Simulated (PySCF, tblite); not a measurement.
**C7H4FNO: geometry, infrared bands, NMR shifts, spin-spin couplings and electronic excitations**

Wanted: the infrared bands, NMR shifts, spin-spin couplings and electronic excitations of C7H4FNO (`O=C=Nc1ccc(F)cc1`), by calculation.

Computed with tblite 0.8.0 and PySCF 2.14.0, with density-fitted response routines of our own, on a single molecule in the gas phase. Atoms count from 0, in the outputs and in this text.

**1. Starting geometry**

14 atoms, charge 0, multiplicity 1; geometry from: force field or distance geometry start.

Bonds of the start (Å): O0–C1 1.26, C1–N2 1.29, N2–C3 1.46, C3–C4 1.39, C4–C5 1.40, C5–C6 1.38, C6–F7 1.36, C6–C8 1.38, C8–C9 1.37, C9–C3 1.38, C4–H10 1.10, C5–H11 1.09, C8–H12 1.10, C9–H13 1.10.

**2. Optimising the geometry with GFN2-xTB**

What the job is given:

```
{"job": {"kind": "relax", "xc": "GFN2-xTB", "basis": "xTB"}, "charge": 0, "multiplicity": 1}
O      3.881600     0.204100    -1.048800
C      3.008700    -0.110500    -0.198200
N      2.126700    -0.433200     0.689900
C      0.720500    -0.243400     0.364700
C     -0.062200    -1.301800    -0.069600
C     -1.411800    -1.051300    -0.363200
C     -1.881700     0.234900    -0.179000
F     -3.191400     0.494100    -0.444800
C     -1.092700     1.271500     0.275400
C      0.226800     1.026800     0.558400
H      0.337700    -2.310500    -0.217500
H     -2.045100    -1.868200    -0.715400
H     -1.531000     2.273500     0.413500
H      0.913200     1.813400     0.912200
```

The run is started by

```
$ OMP_NUM_THREADS=1 python probes_run.py task.json out
```

This one command runs all jobs of the session in turn.

**Question.** This job is followed by: GFN2-xTB harmonic vibrations, gas phase; PBE0-D3(BJ)/def2-SVP geometry optimisation, gas phase; GIAO PBE0/pcSseg-1 NMR shielding, non-relativistic, gas phase; B3LYP/pcJ-1 indirect spin-spin coupling, non-relativistic, gas phase; TDDFT B3LYP/def2-SVPD, vertical, gas phase, core orbitals frozen in the response; GIAO PBE/pcSseg-1 NMR shielding, non-relativistic, gas phase. Predict these results of the whole session: strongest single infrared mode (GFN2-xTB); zero-point energy (GFN2-xTB); point group; rotational constants (main isotopes); 13C shifts against TMS (PBE0/pcSseg-1, means over atoms taken as alike); 1H shifts against TMS (PBE0/pcSseg-1, means over atoms taken as alike); 17O shifts against H2O (PBE0/pcSseg-1); 15N shifts against NH3 (PBE0/pcSseg-1); 19F shifts against CFCl3 (PBE0/pcSseg-1); largest coupling of the table (B3LYP/pcJ-1); lowest singlet (B3LYP/def2-SVPD); brightest single state of those computed; lowest triplet; vertical ionisation energy (ΔSCF); vertical electron affinity (ΔSCF); range of the shift of N2.

**Answer**, as computed:

| quantity | value |
| --- | --- |
| strongest single infrared mode (GFN2-xTB) | 2500 cm⁻¹, 2171 km/mol |
| zero-point energy (GFN2-xTB) | 58.3 kcal/mol |
| point group | Cs |
| rotational constants (main isotopes) | 5.25, 0.63, 0.57 GHz |
| 13C shifts against TMS (PBE0/pcSseg-1, means over atoms taken as alike) | 167.3, 133.2, 132.9, 126.7, 121.8 ppm |
| 1H shifts against TMS (PBE0/pcSseg-1, means over atoms taken as alike) | 7.17, 7.12 ppm |
| 17O shifts against H2O (PBE0/pcSseg-1) | 166.4 ppm |
| 15N shifts against NH3 (PBE0/pcSseg-1) | 63.8 ppm |
| 19F shifts against CFCl3 (PBE0/pcSseg-1) | -113.8 ppm |
| measured, and computed on the same scale | F7 δ -116.4, -113.8 ppm |
| largest coupling of the table (B3LYP/pcJ-1) | 1J(C,F) C6–F7, -316.2 Hz |
| lowest singlet (B3LYP/def2-SVPD) | 4.86 eV (255 nm), f = 0.024 |
| brightest single state of those computed | state 7, 6.64 eV, f = 0.476 |
| lowest triplet | 3.76 eV |
| vertical ionisation energy (ΔSCF) | 8.77 eV |
| vertical electron affinity (ΔSCF) | -0.67 eV (unbound: the value hangs on the basis) |
| range of the shift of N2 | 63.8 to 72.6 ppm |

No mode is imaginary among the 36: a minimum at this level. The strongest single mode, at 2500 cm⁻¹, moves mainly C1. Unscaled tight-binding wavenumbers are off by several per cent, some by more. Its intensities can rank the bands wrongly. Vibration, temperature and solvent are missing from the calculation, and it holds one conformer, so part of the miss against the measured shifts is not the functional's. Of the pairs tabulated at B3LYP/pcJ-1, C6–F7 couples most strongly (-316.2 Hz; Fermi contact -308.5 Hz). Couplings across rotatable bonds belong to this one conformer; where others are populated, the observed values are averages. The lowest singlet, at 4.86 eV, is HOMO→LUMO 0.64, HOMO→LUMO+1 0.17 and is weak; of the 10 states computed, the strongest absorption comes from state 7 at 6.64 eV. The lowest triplet lies 1.10 eV below the lowest singlet (triplets in Tamm-Dancoff, singlets in full TDDFT). The orbital energy would give 6.81 eV for ionisation, ΔSCF gives 8.77 eV.

**Sources of the measured values.**

G. Saielli, R. Bini, A. Bagno, Computational 19F NMR. 2. Organic compounds, RSC Adv. 2014, ESI (exp. from Berger-Braun-Kalinowski 1994 and Everett 1995) reports: 19F shift of F7 against CFCl3 (phase not stated) -116.4 ppm.

Wall-clock times with 14 atoms in the input: PBE0/pcSseg-1 NMR shielding in PySCF, 19 s; PBE/pcSseg-1 NMR shielding in PySCF, 28 s; B3LYP/pcJ-1 indirect spin-spin coupling in PySCF, 46 s; PBE0-D3(BJ)/def2-SVP geometry optimisation in PySCF, 2.3 min; TDDFT B3LYP/def2-SVPD in PySCF, 2.4 min. They ran on one thread of Arm Neoverse V2. The times give a sense of scale, and aren't a controlled comparison. The hosts were shared, so the times are rough.
